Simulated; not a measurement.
# An interface of ZnS on Si, part 3 of 4

This session takes Si and sets out to find the bulk's equilibrium cell, relax bulk ZnS, strain ZnS to the base's plane, then build the interface, and read its line-up and energy.

DFT r2SCAN, scalar-relativistic, plane waves, PAW.

## Step 9: ZnS strained to the base's plane

The (111) plane of ZnS is fitted to the (111) plane of Si, a strain of +1.0 % along x and +1.0 % along y; the third vector and the atoms relax.

The input, input.yaml:

```yaml
crystal:
  lattice:
    - [3.8496382918, 0.0, 0.0]
    - [-1.9248191459, 3.333884556, 0.0]
    - [1.9248191459, 1.111294852, 3.0735499698]
  atoms:
    - { symbol: S, position: [0.0, 0.5, 0.5] }
    - { symbol: Zn, position: [0.5, 0.25, 0.25] }
basis:
  ecutwfc: 500
kpoints:
  mp_grid: { grid: [9, 9, 9] }
hamiltonian:
  xc: r2scan
scf:
  occupations: { method: gaussian, width: 0.02 }
output:
  forces: true
  stress: true
  eigenvalues: true
relax:
  adjacent_minimum: "off"
  f_tol: 0.01
  max_steps: 50
  cell: { fix: [a, b, gamma], stress_tol: 0.1 }
```

The run is started by

```sh
$ dft run input.yaml --threads 2 --pin off --max-ram 5120MiB --backend cpu --events-out ev --progress --plain --runs-dir out
```

The log of the run:

```text
Warning: RAYON_NUM_THREADS=2 ignored (pool sized by the plan → 2); use --threads N
Engine: dft, x86_64-unknown-linux-gnu
Pseudopotentials: kind: paw
Pseudopotential: S, paw, valence charge 6, recommended cutoff 500 eV (meta_gga), S.paw
Pseudopotential: Zn, paw, valence charge 12, recommended cutoff 500 eV (meta_gga), Zn.paw
Functional definition: r2SCAN
  parameter k0 = 0.174
  parameter k1 = 0.065
  parameter a1 = 4.9479
  exchange = r2scan_x(k0 = k0, k1 = k1, a1 = a1)
  correlation = r2scan_c
Crystal: 2 atoms, lattice volume = 39.447 Å³
Basis set: ecut = 500 eV, 959 PW (Γ), exchange–correlation on 120×120×120 points (64 copies of the dense FFT grid, shifted against one another)
Bands: 13, of which v1, the nominal top of the filled ones, is band 9 counted from 1 (8 counted from 0)
Symmetry: 6 space group operations
Space group: R3m (ITA 160), of the structure as read, at distance tolerance 3.4e-5 Å
k-points: 85 of 729 (time reversal used)
Non-local potential: S, projectors of the file, l = 0: 2, l = 1: 2, l = 2: 2
Non-local potential: Zn, projectors of the file, l = 0: 2, l = 1: 2, l = 2: 3, l = 3: 1
PAW form: soft (Blöchl's): semilocal exchange-correlation on the pseudo side does not see the compensation charge
PAW frozen core: S, regenerated for the run's functional (the file was generated under x = pbe(κ = 0.804, μ = 0.2195149727645171), c = pbe(β = 0.06672455060314922))
PAW frozen core: Zn, regenerated for the run's functional (the file was generated under x = pbe(κ = 0.804, μ = 0.2195149727645171), c = pbe(β = 0.06672455060314922))
PAW one-centre angular grid: S, 302 points (default); XC on 160 Gauss nodes
PAW one-centre angular grid: Zn, 590 points (default); XC on 261 of its mesh's 2673 points in the sphere
Initial density: superposition of atomic densities (neutral atoms: chi_scale 0, normalization atom), corrected by the library's trained network
Initial wavefunctions: pseudopotential atomic-orbital guess
Functional: x = r2scan, c = r2scan; τ floored in thin density (d = 2e-4 eV/Å³)
SCF iter   1: F=—  HF=-4233.446360 eV  |F-HF|=—  |Δ(HF+E_count)|=         —  Δρ=1.55e-2  dr2=4.69e-2  dr2_τ=6.46e-3  ethr=1.77e-3  ⟨swp⟩=6.3  Hψ=7179  notcnv=0
preconditioner: auto → none  [insulator: Δε(μ)=2.590 eV  Ē_g=13.046 eV  σ=0.020 eV  W_gap=1.00  n_scr=14 (ndim 8)  ℏωp=25.1 eV  f_vac=0.027  D(μ)=0.00/eV (n_scr^D=0)  ε∞_Penn≈4.7]
SCF iter   2: F=—  HF=-4233.448733 eV  |F-HF|=—  |Δ(HF+E_count)|=   2.37e-3  Δρ=4.60e-3  dr2=8.36e-3  dr2_τ=3.52e-4  ethr=2.61e-4  ⟨swp⟩=2.5  Hψ=2868  notcnv=0
SCF iter   3: F=—  HF=-4233.443548 eV  |F-HF|=—  |Δ(HF+E_count)|=   5.19e-3  Δρ=2.91e-3  dr2=1.37e-3  dr2_τ=8.46e-6  ethr=4.65e-5  ⟨swp⟩=2.3  Hψ=2153  notcnv=0
SCF iter   4: F=—  HF=-4233.443860 eV  |F-HF|=—  |Δ(HF+E_count)|=   3.11e-4  Δρ=2.43e-4  dr2=3.72e-5  dr2_τ=1.99e-6  ethr=7.63e-6  ⟨swp⟩=2.9  Hψ=2815  notcnv=0
SCF iter   5: F=—  HF=-4233.443849 eV  |F-HF|=—  |Δ(HF+E_count)|=   1.11e-5  Δρ=1.12e-4  dr2=4.48e-6  dr2_τ=5.50e-8  ethr=2.07e-7  ⟨swp⟩=2.0  Hψ=1311  notcnv=0
SCF iter   6: F=-4233.443848 eV  HF=-4233.443848 eV  |F-HF|=8.87e-9  |Δ(HF+E_count)|=   4.90e-7  Δρ=7.25e-6  dr2=1.13e-8  dr2_τ=1.81e-9  ethr=5.56e-10  ⟨swp⟩=3.3  Hψ=4917  notcnv=0
SCF 1 converged in 6 iterations: F = -4233.443848 eV  dr2 = 1.13e-8
relax step   1: F+E_penalty+E_count = -4233.44384807 eV  Δ(F+E_penalty+E_count) = +0.000e0 eV  max|allowed force component| = 1.543e-1 eV/Å  Δτ_max = 0.0000 Å  P = -0.562 GPa  Ω = 39.447 Å³  fix = [a, b, gamma]  reactions: a -1.648, b -1.648 GPa  (6 SCF iters, dr2 threshold 1.00e-7 eV, accepted)
Crystal: 2 atoms, lattice volume = 39.596 Å³
Initial density: handed on by an earlier stage of this run
Initial wavefunctions: those handed on with the density
iter 1 solved again at ethr=2.85e-7 eV; its pass at ethr=3.10e-3 eV (dr2=5.12e-5 eV) is discarded
SCF iter   1: F=—  HF=-4233.445148 eV  |F-HF|=—  |Δ(HF+E_count)|=         —  Δρ=3.64e-4  dr2=5.42e-5  dr2_τ=1.05e-4  ethr=2.85e-7  ⟨swp⟩=3.2  Hψ=8608  notcnv=0
preconditioner: auto → none  [insulator: Δε(μ)=2.597 eV  Ē_g=12.834 eV  σ=0.020 eV  W_gap=1.00  n_scr=14 (ndim 8)  ℏωp=25.0 eV  f_vac=0.026  D(μ)=0.00/eV (n_scr^D=0)  ε∞_Penn≈4.8]
SCF iter   2: F=—  HF=-4233.445331 eV  |F-HF|=—  |Δ(HF+E_count)|=   1.83e-4  Δρ=1.22e-4  dr2=5.74e-6  dr2_τ=4.56e-7  ethr=2.85e-7  ⟨swp⟩=2.0  Hψ=2054  notcnv=0
SCF iter   3: F=—  HF=-4233.445331 eV  |F-HF|=—  |Δ(HF+E_count)|=   7.22e-8  Δρ=4.72e-5  dr2=5.45e-7  dr2_τ=8.25e-8  ethr=3.19e-8  ⟨swp⟩=2.2  Hψ=1870  notcnv=0
SCF iter   4: F=-4233.445331 eV  HF=-4233.445331 eV  |F-HF|=3.87e-8  |Δ(HF+E_count)|=   1.67e-7  Δρ=2.18e-5  dr2=7.55e-8  dr2_τ=1.84e-9  ethr=1.11e-9  ⟨swp⟩=5.2  Hψ=5334  notcnv=0
SCF 2 converged in 4 iterations: F = -4233.445331 eV  dr2 = 7.55e-8
relax step   2: F+E_penalty+E_count = -4233.44533098 eV  Δ(F+E_penalty+E_count) = -1.483e-3 eV  max|allowed force component| = 1.036e-1 eV/Å  Δτ_max = 0.0015 Å  P = -0.877 GPa  Ω = 39.596 Å³  energy of the carried Pulay correction = -3.382e-5 eV  fix = [a, b, gamma]  reactions: a -1.718, b -1.718 GPa  (4 SCF iters, dr2 threshold 2.00e-7 eV, accepted)
Crystal: 2 atoms, lattice volume = 39.672 Å³
iter 1 solved again at ethr=2.13e-6 eV; its pass at ethr=3.10e-3 eV (dr2=3.83e-4 eV) is discarded
SCF iter   1: F=—  HF=-4233.445569 eV  |F-HF|=—  |Δ(HF+E_count)|=         —  Δρ=1.21e-3  dr2=3.86e-4  dr2_τ=1.00e-3  ethr=2.13e-6  ⟨swp⟩=2.2  Hψ=8154  notcnv=0
preconditioner: auto → none  [insulator: Δε(μ)=2.573 eV  Ē_g=12.825 eV  σ=0.020 eV  W_gap=1.00  n_scr=14 (ndim 8)  ℏωp=25.0 eV  f_vac=0.026  D(μ)=0.00/eV (n_scr^D=0)  ε∞_Penn≈4.8]
SCF iter   2: F=—  HF=-4233.446240 eV  |F-HF|=—  |Δ(HF+E_count)|=   6.71e-4  Δρ=3.99e-4  dr2=2.85e-5  dr2_τ=3.80e-6  ethr=2.13e-6  ⟨swp⟩=2.0  Hψ=2210  notcnv=0
SCF iter   3: F=—  HF=-4233.446252 eV  |F-HF|=—  |Δ(HF+E_count)|=   1.18e-5  Δρ=1.54e-4  dr2=4.17e-6  dr2_τ=8.40e-8  ethr=1.58e-7  ⟨swp⟩=2.0  Hψ=1753  notcnv=0
SCF iter   4: F=-4233.446256 eV  HF=-4233.446256 eV  |F-HF|=5.44e-8  |Δ(HF+E_count)|=   3.92e-6  Δρ=2.27e-5  dr2=1.71e-7  dr2_τ=1.37e-8  ethr=1.11e-9  ⟨swp⟩=3.6  Hψ=5035  notcnv=0
SCF 3 converged in 4 iterations: F = -4233.446256 eV  dr2 = 1.71e-7
relax step   3: F+E_penalty+E_count = -4233.44625611 eV  Δ(F+E_penalty+E_count) = -9.251e-4 eV  max|allowed force component| = 1.415e-2 eV/Å  Δτ_max = 0.0086 Å  P = -1.061 GPa  Ω = 39.672 Å³  energy of the carried Pulay correction = -5.102e-5 eV  fix = [a, b, gamma]  reactions: a -1.576, b -1.576 GPa  (4 SCF iters, dr2 threshold 2.00e-7 eV, accepted)
Crystal: 2 atoms, lattice volume = 39.681 Å³
iter 1 solved again at ethr=4.53e-8 eV; its pass at ethr=3.10e-3 eV (dr2=8.16e-6 eV) is discarded
SCF iter   1: F=—  HF=-4233.446256 eV  |F-HF|=—  |Δ(HF+E_count)|=         —  Δρ=1.85e-4  dr2=8.09e-6  dr2_τ=2.26e-5  ethr=4.53e-8  ⟨swp⟩=2.9  Hψ=7807  notcnv=0
preconditioner: auto → none  [insulator: Δε(μ)=2.577 eV  Ē_g=12.824 eV  σ=0.020 eV  W_gap=1.00  n_scr=14 (ndim 8)  ℏωp=25.0 eV  f_vac=0.026  D(μ)=0.00/eV (n_scr^D=0)  ε∞_Penn≈4.8]
SCF iter   2: F=—  HF=-4233.446272 eV  |F-HF|=—  |Δ(HF+E_count)|=   1.59e-5  Δρ=6.29e-5  dr2=7.42e-7  dr2_τ=7.20e-8  ethr=4.50e-8  ⟨swp⟩=2.0  Hψ=1870  notcnv=0
SCF iter   3: F=—  HF=-4233.446272 eV  |F-HF|=—  |Δ(HF+E_count)|=   1.22e-7  Δρ=2.29e-5  dr2=9.48e-8  dr2_τ=1.90e-9  ethr=4.12e-9  ⟨swp⟩=2.0  Hψ=1813  notcnv=0
SCF iter   4: F=—  HF=-4233.446272 eV  |F-HF|=—  |Δ(HF+E_count)|=   6.18e-8  Δρ=7.81e-6  dr2=1.78e-8  dr2_τ=4.97e-10  ethr=6.95e-11  ⟨swp⟩=5.9  Hψ=5590  notcnv=0
SCF iter   5: F=-4233.446272 eV  HF=-4233.446272 eV  |F-HF|=5.00e-11  |Δ(HF+E_count)|=   6.75e-9  Δρ=2.14e-6  dr2=1.03e-9  dr2_τ=2.54e-11  ethr=6.95e-11  ⟨swp⟩=5.0  Hψ=4194  notcnv=0
SCF 4 converged in 5 iterations: F = -4233.446272 eV  dr2 = 1.03e-9
relax step   4: F+E_penalty+E_count = -4233.44627183 eV  Δ(F+E_penalty+E_count) = -1.572e-5 eV  max|allowed force component| = 1.581e-4 eV/Å  Δτ_max = 0.0014 Å  P = -1.075 GPa  Ω = 39.681 Å³  energy of the carried Pulay correction = -5.315e-5 eV  fix = [a, b, gamma]  reactions: a -1.613, b -1.613 GPa  (5 SCF iters, dr2 threshold 1.25e-8 eV, accepted)
Initial wavefunctions: pseudopotential atomic-orbital guess (no wavefunctions were taken with the density)
iter 1 solved again at ethr=2.76e-7 eV; its pass at ethr=3.10e-3 eV (dr2=4.97e-5 eV) is discarded
SCF iter   1: F=—  HF=-4233.446312 eV  |F-HF|=—  |Δ(HF+E_count)|=         —  Δρ=6.96e-5  dr2=3.99e-8  dr2_τ=9.52e-9  ethr=2.76e-7  ⟨swp⟩=3.0  Hψ=9943  notcnv=0
eigensolver tolerance schedule: the retry pair's looser diagonalisation over-reported the residual by 1245.96 of it (diagonalisation noise at 0.12 of the residual, at the tolerance the schedule requests for it); recorded, not acted on — ethr = c·dr2/N_el stays at c = 1.0e-1
SCF iter   2: F=—  HF=-4233.446323 eV  |F-HF|=—  |Δ(HF+E_count)|=   1.14e-5  Δρ=3.53e-5  dr2=1.70e-8  dr2_τ=1.24e-7  ethr=2.22e-10  ⟨swp⟩=2.0  Hψ=1886  notcnv=0
SCF iter   3: F=—  HF=-4233.446325 eV  |F-HF|=—  |Δ(HF+E_count)|=   1.77e-6  Δρ=8.48e-6  dr2=8.35e-9  dr2_τ=5.02e-9  ethr=9.43e-11  ⟨swp⟩=2.0  Hψ=1870  notcnv=0
SCF iter   4: F=—  HF=-4233.446325 eV  |F-HF|=—  |Δ(HF+E_count)|=   6.52e-8  Δρ=1.48e-6  dr2=1.06e-10  dr2_τ=2.00e-10  ethr=4.64e-11  ⟨swp⟩=2.0  Hψ=1795  notcnv=0
SCF iter   5: F=-4233.446325 eV  HF=-4233.446325 eV  |F-HF|=4.69e-10  |Δ(HF+E_count)|=   2.72e-9  Δρ=5.55e-7  dr2=9.54e-12  dr2_τ=2.92e-11  ethr=1.00e-12  ⟨swp⟩=4.5  Hψ=3876  notcnv=0
SCF 5 converged in 5 iterations: F = -4233.446325 eV  dr2 = 9.54e-12
relax step   5: F+E_penalty+E_count = -4233.44632486 eV  Δ(F+E_penalty+E_count) = -5.302e-5 eV  max|allowed force component| = 1.096e-4 eV/Å  Δτ_max = 0.0000 Å  P = -1.074 GPa  Ω = 39.681 Å³  fix = [a, b, gamma]  reactions: a -1.612, b -1.612 GPa  stress off target by 3.17e-3 GPa on what of the cell is left free  SCF on the basis re-selected at this cell (its energy is not comparable with the rows above)  (5 SCF iters)
basis re-selected at this cell: Δ(F+E_penalty+E_count) = -5.302e-5 eV, ΔP = +0.001 GPa vs the last step (what re-selecting the basis moved, of the pressure what is left beyond the Pulay correction that the steps carried, after the strain that the cell walked since its last selection, with what the two solves' SCF thresholds leave and, on support functions, any second-order correction that the steps lacked; it is no measure of the basis error at this ecutwfc). This SCF's stress stands 3.17e-3 GPa from its target on what of the cell is left free (relax.cell.stress_tol is 1.00e-1 GPa) and its largest allowed force component is 1.10e-4 eV/Å (relax.f_tol is 1.00e-2 eV/Å): within both
SCF converged after 5 iterations
Free energy (F): -4233.446325 eV
Harris-Foulkes:  -4233.446325 eV  (|F-HF|=4.69e-10)
Internal energy: -4233.446325 eV  (E = F + TS)
E sigma→0 (E₀):  -4233.446325 eV
Fermi energy:    6.778142 eV
--- Per-component energies (eV) ---
  E_band       = -3.540098
  E_kinetic    = 237.178363
  E_local      = -2050.279196  (includes V_loc(G=0)·N_el)
  E_nonlocal   = 646.716264
  E_hartree    = 859.877042
  E_xc         = -215.576352
  E_vxc        = -147.933940  (∫ρ·V_xc dr)
  E_paw        = -2460.070513  (= ΣΔE_a)
  E_vpaw       = -416.298615  (= ΣTr[D̂ρ^β])
  E_aug_tail   = -0.000065  (compensation charges beyond the density's cutoff)
  E_vtau       = 7.322942  (kinetic-family band-sum trace: ∫τ·v_τ [+ j·A + Jᵃ·Aᵃ] dr)
  E_ewald      = -1250.999483
  E_core_change = -0.292385  (= ΣΔE_core)
  E_smearing   = -0.000000  (= −TS)
  E_closure    = -0.000000  (closes the sum)
  Σ components = -4233.446325   (vs F -4233.446325, Δ=0.00e0)
--- Forces (eV/Å), atoms counted from 1 ---
  atom   1  S      0.00000000     0.00000000    -0.00010974
  atom   2  Zn    -0.00000000    -0.00000000     0.00010948
  max |Σ_I F_I| component: 2.56e-7 eV/Å
--- Stress (GPa, compression-positive) ---
       -1.612279       0.000000       0.000000
        0.000000      -1.612279       0.000000
        0.000000       0.000000       0.003168
  P = ⅓ Tr σ = -1.0738 GPa (-10.738 kbar)
--- Band table (eV; the first three rows and the last of 85) ---
  k-point 0: bands = ["-8.2009", "-1.0434", "-1.0434", "-1.0339", "-0.5100", "-0.5100", "5.4052", "5.4052", "5.4898", "8.0665", "12.2387", "12.2387", "12.4659"]
  k-point 1: bands = ["-8.1037", "-1.0321", "-1.0255", "-1.0255", "-0.5115", "-0.5115", "4.5987", "5.2811", "5.2811", "8.7194", "12.3255", "12.4570", "12.4570"]
  k-point 2: bands = ["-7.8416", "-0.9981", "-0.9833", "-0.9833", "-0.5103", "-0.5103", "3.0534", "4.9931", "4.9931", "9.3005", "12.6915", "12.8259", "12.8259"]
  k-point 84: bands = ["-7.0354", "-0.8998", "-0.8001", "-0.5681", "-0.5157", "-0.2133", "0.7286", "2.4873", "3.6708", "10.9339", "12.1273", "13.7243", "15.3272"]
--- Relaxed structure (4 steps of the walk, 4 accepted, 1 SCFs on fresh bases) ---
  F+E_penalty+E_count = -4233.44632486 eV   max|allowed force component| = 1.096e-4 eV/Å   (the final SCF, on the basis selected at the relaxed cell)
  cell:  # Å, volume = 39.6815 Å³
    - [3.849638291753736, -3.949948497677077e-53, 2.525512821753842e-67]
    - [-1.924819145876868, 3.333884556040066, -7.26736721826718e-17]
    - [1.924819145876868, 1.1112948520133552, 3.0918430272346202]
  atoms:
    - { symbol: S, position: [0.0019140957765022004, 0.500957047888251, 0.4971288563352468] }
    - { symbol: Zn, position: [0.49808590422349774, 0.24904295211174887, 0.25287114366475333] }
```

It took 12 s on 2 threads of Intel Xeon 6975P-C (Granite Rapids), shared host; peak memory 0.57 GiB.

Step by step:

```
step  E - E(step 1) (eV/cell)  largest force component (eV/Å)  pressure (GPa)  volume (Å³)
   1                   0.0000                          0.1543           -0.56        39.45
   2                  -0.0015                          0.1036           -0.88        39.60
   3                  -0.0024                          0.0141           -1.06        39.67
   4                  -0.0024                          0.0002           -1.08        39.68
   5                  -0.0025                          0.0001           -1.07        39.68
```

Step 1 is the start. Step 5 repeats the geometry before it on a plane-wave basis chosen anew for that cell, so its energy need not be comparable with the rows above.

Lengths and angles in the start's conventional setting:

|  | before | after | change |
| --- | --- | --- | --- |
| a (Å) | 3.850 | 3.850 | 0.0 % |
| b (Å) | 3.850 | 3.850 | 0.0 % |
| c (Å) | 9.221 | 9.276 | +0.6 % |
| volume (Å³/atom) | 19.72 | 19.84 | +0.6 % |
| shortest distance (Å) | 2.305 | 2.337 | +1.4 % |
| space group (0.01 Å) | R3m | R3m | same |

Forces and stress were held to the start's 6 operations: a distortion of lower symmetry was not tested.

## Step 10: Variant: mp_grid.shift [0.5, 0.5, 0.5]

The input, input.yaml:

```yaml
crystal:
  lattice:
    - [3.8496382918, 0.0, 0.0]
    - [-1.9248191459, 3.333884556, 0.0]
    - [1.9248191459, 1.111294852, 3.0918430272]
  atoms:
    - { symbol: S, position: [0.0019140958, 0.5009570479, 0.4971288563] }
    - { symbol: Zn, position: [0.4980859042, 0.2490429521, 0.2528711437] }
basis:
  ecutwfc: 500
kpoints:
  mp_grid: { grid: [9, 9, 9], shift: [0.5, 0.5, 0.5] }
hamiltonian:
  xc: r2scan
scf:
  occupations: { method: gaussian, width: 0.02 }
output:
  forces: true
  eigenvalues: true
  stress: true
```

The run is started by

```sh
$ dft run input.yaml --threads 2 --pin off --max-ram 5120MiB --backend cpu --events-out ev --progress --plain --runs-dir out
```

The log of the run (excerpt; [...] marks lines left out):

```text
Warning: crystal.symmetry: narrowed to the stabiliser of the k-point mesh — unitary ops 6 → 2; excluded 4 operations that carry a point of the 9×9×9 mesh (shift [0.5, 0.5, 0.5]) off the mesh (the run samples exactly the mesh kpoints.mp_grid names, as under crystal.symmetry.detect: false, [...]
Warning: RAYON_NUM_THREADS=2 ignored (pool sized by the plan → 2); use --threads N
[...]
[... 3 set-up lines as earlier in the session ...]
[...]
Free energy (F): -4233.446411 eV
[...]
E sigma→0 (E₀):  -4233.446411 eV
Fermi energy:    6.898208 eV
[...]
--- Forces (eV/Å), atoms counted from 1 ---
  atom   1  S     -0.00000238     0.00000137    -0.00011804
  atom   2  Zn     0.00000204    -0.00000118     0.00011645
[...]
--- Stress (GPa, compression-positive) ---
       -1.612825       0.000392      -0.000686
        0.000392      -1.612373       0.000396
       -0.000686       0.000396       0.002778
  P = ⅓ Tr σ = -1.0741 GPa (-10.741 kbar)
--- Band table (eV; the first three rows and the last of 205) ---
  k-point 0: bands = ["-8.1385", "-1.0440", "-1.0302", "-1.0216", "-0.5136", "-0.5083", "4.8089", "5.2409", "5.4317", "8.5930", "12.1102", "12.4216", "12.6188"]
[...]
```

It took 5.3 s on 2 threads of Intel Xeon 6975P-C (Granite Rapids), shared host; peak memory 0.62 GiB.

| run | ending | energy change | pressure (GPa) | gap (eV) | force (eV/Å) | cycles | time |
| --- | --- | --- | --- | --- | --- | --- | --- |
| step 9 | converged | 0 | -1.1 | 2.58 | 0.00 | - | 12 s |
| variant | converged | 0.0 meV/atom | -1.1 | 2.93 | 0.00 | 6 | 5.3 s |

Changing the k-point mesh moves the energy by 0.0 meV/atom, and the gap on the mesh goes from 2.58 to 2.93 eV. Sampling errors of the energy have no fixed sign. A gap read on a mesh depends on which points the mesh holds, and a coarse mesh shifts the density too.

The pressure that remains comes from the held plane.

## Step 11: Band edges of the strained film

The input, input.yaml:

```yaml
crystal:
  lattice:
    - [3.8496382918, 0.0, 0.0]
    - [-1.9248191459, 3.333884556, 0.0]
    - [1.9248191459, 1.111294852, 3.0918430272]
  atoms:
    - { symbol: S, position: [0.0019140958, 0.5009570479, 0.4971288563] }
    - { symbol: Zn, position: [0.4980859042, 0.2490429521, 0.2528711437] }
basis:
  ecutwfc: 500
kpoints:
  mp_grid: { grid: [9, 9, 9] }
  band_path: { path: [VBM, CBM], npoints: 2 }
hamiltonian:
  xc: r2scan
scf:
  occupations: { method: gaussian, width: 0.02 }
output:
  forces: true
  stress: true
  eigenvalues: true
```

The run is started by

```sh
$ dft run input.yaml --threads 2 --pin off --max-ram 5120MiB --backend cpu --events-out ev --progress --plain --runs-dir out
```

The log of the run (excerpt; [...] marks lines left out):

```text
Warning: RAYON_NUM_THREADS=2 ignored (pool sized by the plan → 2); use --threads N
[...]
[... 4 set-up lines as earlier in the session ...]
[...]
Crystal: 2 atoms, lattice volume = 39.681 Å³
[...]
  atom   1  S      0.00000000    -0.00000000    -0.00011248
  atom   2  Zn     0.00000000     0.00000000     0.00011213
[...]
--- Stress (GPa, compression-positive) ---
       -1.612287      -0.000000       0.000000
        0.000000      -1.612287       0.000000
        0.000000       0.000000       0.003182
  P = ⅓ Tr σ = -1.0738 GPa (-10.738 kbar)
--- Band table (eV; the first three rows and the last of 85) ---
  k-point 0: bands = ["-8.2008", "-1.0434", "-1.0434", "-1.0339", "-0.5100", "-0.5100", "5.4053", "5.4053", "5.4898", "8.0665", "12.2386", "12.2386", "12.4659"]
[...]
```

Run time: 3.9 s. Hardware: 2 threads of Intel Xeon 6975P-C (Granite Rapids), shared host; peak memory 0.55 GiB.

## Step 12: Building the stack

6 atoms of ZnS (111) lie on 6 atoms of Si (111), repeated as a superlattice. The planes that meet are Si and Zn at one interface, Si and S at the other. The film continues the base's lattice.

The stack as built. Its planes from the bottom up:

| plane | atoms per cell | height over the lowest (Å) |
| --- | --- | --- |
| 1 | Si | 0.00 |
| 2 | Si | 0.79 |
| 3 | Si | 3.14 |
| 4 | Si | 3.93 |
| 5 | Si | 6.29 |
| 6 | Si | 7.07 |
| 7 | Zn | 9.42 |
| 8 | S | 10.17 |
| 9 | Zn | 12.51 |
| 10 | S | 13.27 |
| 11 | Zn | 15.60 |
| 12 | S | 16.36 |

(Continued in part 4 of 4.)
